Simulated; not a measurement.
# CH4F3GaO: single points with varied inputs, part 2 of 2

Gaussian basis; the settings change from run to run.

**9. r2SCAN0/def2-mTZVP**

This run has D3(BJ) with three-body dispersion.

in.yaml

```yaml
crystal:
  periodic: [false, false, false]
  atoms:
    - {symbol: C, position_ang: [0.555823, -0.886245, 0.994623]}
    - {symbol: O, position_ang: [0.568045, -0.345795, -0.340147]}
    - {symbol: Ga, position_ang: [-0.654204, 1.173326, -0.850038]}
    - {symbol: F, position_ang: [-1.003544, 0.467791, -2.418949]}
    - {symbol: F, position_ang: [0.342950, 2.598944, -0.764802]}
    - {symbol: F, position_ang: [-1.858534, 0.981285, 0.408427]}
    - {symbol: H, position_ang: [1.321825, -1.657059, 1.070662]}
    - {symbol: H, position_ang: [-0.430210, -1.280051, 1.239198]}
    - {symbol: H, position_ang: [0.795964, -0.062936, 1.662536]}
    - {symbol: H, position_ang: [0.444887, -1.040361, -0.998508]}
basis:
  gaussian: {orbitals: def2-mTZVP}
hamiltonian: {xc: {name: r2SCAN0}, dispersion: d3bjatm}
output: {forces: true}
```

Run with:

```
$ dft run in.yaml --threads 4 --pin off --events-out ev --progress --plain --max-ram 11315MiB
```

The program printed (excerpt; [...] marks lines left out):

```text
Functional definition: r2SCAN0
  name "r2SCAN0"
  cite "Bursch, Neugebauer, Ehlert & Grimme, J. Chem. Phys. 156, 134105 (2022) doi:10.1063/5.0086040"
  cite "Furness, Kaplan, Ning, Perdew & Sun, J. Phys. Chem. Lett. 11, 8208 (2020) doi:10.1021/acs.jpclett.0c02405"
  cite "Furness, Kaplan, Ning, Perdew & Sun, J. Phys. Chem. Lett. 11, 9248 (2020) doi:10.1021/acs.jpclett.0c03077"
  parent r2scan
[...]
1301 factors; integrals over basis functions are off by at most 1.1e-3 eV
[...]
mean field -63678.97616484 eV, -2340.1592108976 hartree, gradient 3.7e-5 eV, S^2 0.000000; 0 other end points of the search recorded, 0 dependent functions left out
[...]
reference -63678.97617472 eV, -2340.1592112606 hartree; 38, 38 occupied and 110, 110 virtual orbitals, 1301 factors
Total energy: -63679.02873710 eV, -2340.1611428924 hartree
Atom 0 at     0.555823    -0.886245     0.994623 Å, force    -0.023719    -0.060306     0.185368 eV/Å
Atom 1 at     0.568045    -0.345795    -0.340147 Å, force    -0.120298     0.160175    -0.185562 eV/Å
Atom 2 at    -0.654204     1.173326    -0.850038 Å, force     0.027946    -0.069834     0.045305 eV/Å
Atom 3 at    -1.003544     0.467791    -2.418949 Å, force     0.072689     0.089367     0.248935 eV/Å
Atom 4 at     0.342950     2.598944    -0.764802 Å, force    -0.146784    -0.225447    -0.009441 eV/Å
Atom 5 at    -1.858534     0.981285     0.408427 Å, force     0.197702     0.017438    -0.183372 eV/Å
Atom 6 at     1.321825    -1.657059     1.070662 Å, force    -0.121553     0.120489    -0.013381 eV/Å
Atom 7 at    -0.430210    -1.280051     1.239198 Å, force     0.153983     0.064757    -0.050184 eV/Å
Atom 8 at     0.795964    -0.062936     1.662536 Å, force    -0.040243    -0.124372    -0.110048 eV/Å
Atom 9 at     0.444887    -1.040361    -0.998508 Å, force     0.000276     0.027733     0.072382 eV/Å
Dipole moment:     0.509800    -1.001697     0.438317 e Å
```

Wall time 3.6 s (4 threads of Arm Neoverse V2, shared host); peak memory 0.42 GiB.

Largest force 0.274 eV/Å, dipole 5.79 D.

**10. r2SCAN50/def2-SVP**

Options: charge +1, multiplicity 2, atoms shaken by 0.15 Å, D4 dispersion.

in.yaml

```yaml
crystal:
  periodic: [false, false, false]
  atoms:
    - {symbol: C, position_ang: [0.691476, -0.746882, 1.010036]}
    - {symbol: O, position_ang: [0.418083, -0.363371, -0.300032]}
    - {symbol: Ga, position_ang: [-0.586534, 1.016452, -0.855396]}
    - {symbol: F, position_ang: [-0.812982, 0.517314, -2.336481]}
    - {symbol: F, position_ang: [0.354614, 2.764002, -0.713804]}
    - {symbol: F, position_ang: [-1.830777, 0.699360, 0.617138]}
    - {symbol: H, position_ang: [1.121173, -1.457689, 1.183492]}
    - {symbol: H, position_ang: [-0.581142, -1.337894, 1.226155]}
    - {symbol: H, position_ang: [0.761862, -0.124403, 1.992742]}
    - {symbol: H, position_ang: [0.537529, -1.028043, -1.219059]}
basis:
  gaussian: {orbitals: def2-SVP}
total_charge: 1
magnetization: {spin_polarized: true, initial_magnetization: 1}
hamiltonian: {xc: {name: r2SCAN50}, dispersion: d4}
output: {forces: true}
```

Same command.

The program printed (excerpt; [...] marks lines left out):

```text
Functional definition: r2SCAN50
  name "r2SCAN50"
  cite "Bursch, Neugebauer, Ehlert & Grimme, J. Chem. Phys. 156, 134105 (2022) doi:10.1063/5.0086040"
  cite "Furness, Kaplan, Ning, Perdew & Sun, J. Phys. Chem. Lett. 11, 8208 (2020) doi:10.1021/acs.jpclett.0c02405"
  cite "Furness, Kaplan, Ning, Perdew & Sun, J. Phys. Chem. Lett. 11, 9248 (2020) doi:10.1021/acs.jpclett.0c03077"
  parent r2scan
[...]
1181 factors; integrals over basis functions are off by at most 1.2e-3 eV
[...]
mean field -63638.38215659 eV, -2338.6674086100 hartree, gradient 2.3e-5 eV, S^2 0.759668; 6 other end points of the search recorded, 0 dependent functions left out
[...]
reference -63638.38216550 eV, -2338.6674089376 hartree; 38, 37 occupied and 84, 85 virtual orbitals, 1181 factors
Total energy: -63638.43866370 eV, -2338.6694852079 hartree
Atom 0 at     0.691476    -0.746882     1.010036 Å, force   -11.701722    14.416735    -3.072708 eV/Å
Atom 1 at     0.418083    -0.363371    -0.300032 Å, force     3.488137    -4.871268     0.639002 eV/Å
Atom 2 at    -0.586534     1.016452    -0.855396 Å, force    -1.513371     9.718842     6.982451 eV/Å
Atom 3 at    -0.812982     0.517314    -2.336481 Å, force    -0.854724    -2.583196    -5.803963 eV/Å
Atom 4 at     0.354614     2.764002    -0.713804 Å, force    -2.031206    -4.318671     0.002575 eV/Å
Atom 5 at    -1.830777     0.699360     0.617138 Å, force     2.533751    -0.254214    -2.064670 eV/Å
Atom 6 at     1.121173    -1.457689     1.183492 Å, force     9.805633   -15.869292     2.074009 eV/Å
Atom 7 at    -0.581142    -1.337894     1.226155 Å, force     0.932870     1.276290     0.105219 eV/Å
Atom 8 at     0.761862    -0.124403     1.992742 Å, force    -0.668738     0.508161    -2.577443 eV/Å
Atom 9 at     0.537529    -1.028043    -1.219059 Å, force     0.009369     1.976614     3.715527 eV/Å
Dipole moment:     1.046700    -2.435962     1.172807 e Å
```

It took 15 s on 4 threads of Arm Neoverse V2, shared host; peak memory 0.53 GiB.

Largest force 18.821 eV/Å, ⟨S²⟩ 0.760.

**11. All runs side by side**

```
              level  charge  multiplicity               geometry  functions  energy (eV)   time
 B2GP-PLYP/def2-SVP       0             1  relaxed, point charge        122   -63640.989   15 s
      B3LYP5/6-31G*       0             1                 shaken        118   -63666.657  1.8 s
     PBE0-DH/6-31G*       0             1                relaxed        118   -63651.674  4.6 s
r2SCAN0/def2-mTZVPP       0             1                 shaken        171   -63676.661  3.2 s
   B3LYP/def2-TZVPD       0             1                 shaken        287   -63688.773   11 s
     r2SCANh/6-31G*       0             1                relaxed        118   -63667.629  4.1 s
      wB97X/cc-pVTZ       0             1                relaxed        249   -63686.156    6 s
 r2SCAN0/def2-mTZVP       0             1                relaxed        148   -63679.029  3.6 s
  r2SCAN50/def2-SVP       1             2                 shaken        122   -63638.439   15 s
```

**12. Outcome**

This closing draws on all 2 parts.

| quantity | value |
| --- | --- |
| runs | 9 |
| quickest | B3LYP5/6-31G*, 1.8 s |
| slowest | r2SCAN50/def2-SVP, 15 s |
| spread of total energies, same state and geometry | 34.5 eV |
| dipole, same state and geometry | 5.69 to 5.79 D |

In words: r2SCAN50/def2-SVP took 8 times as long as B3LYP5/6-31G*. The jobs differ in tasks and options as well as level. The totals spread over 34 eV; they can't be compared across methods or bases. At the PBE0-D4/def2-TZVP geometry and in the same state, runs without warnings or point charges leave forces up to 0.38 eV/Å (PBE0-DH/6-31G*), against 6.3 eV/Å where the atoms were moved. At that geometry and state the dipole changes by 2 % between the lowest and highest value.
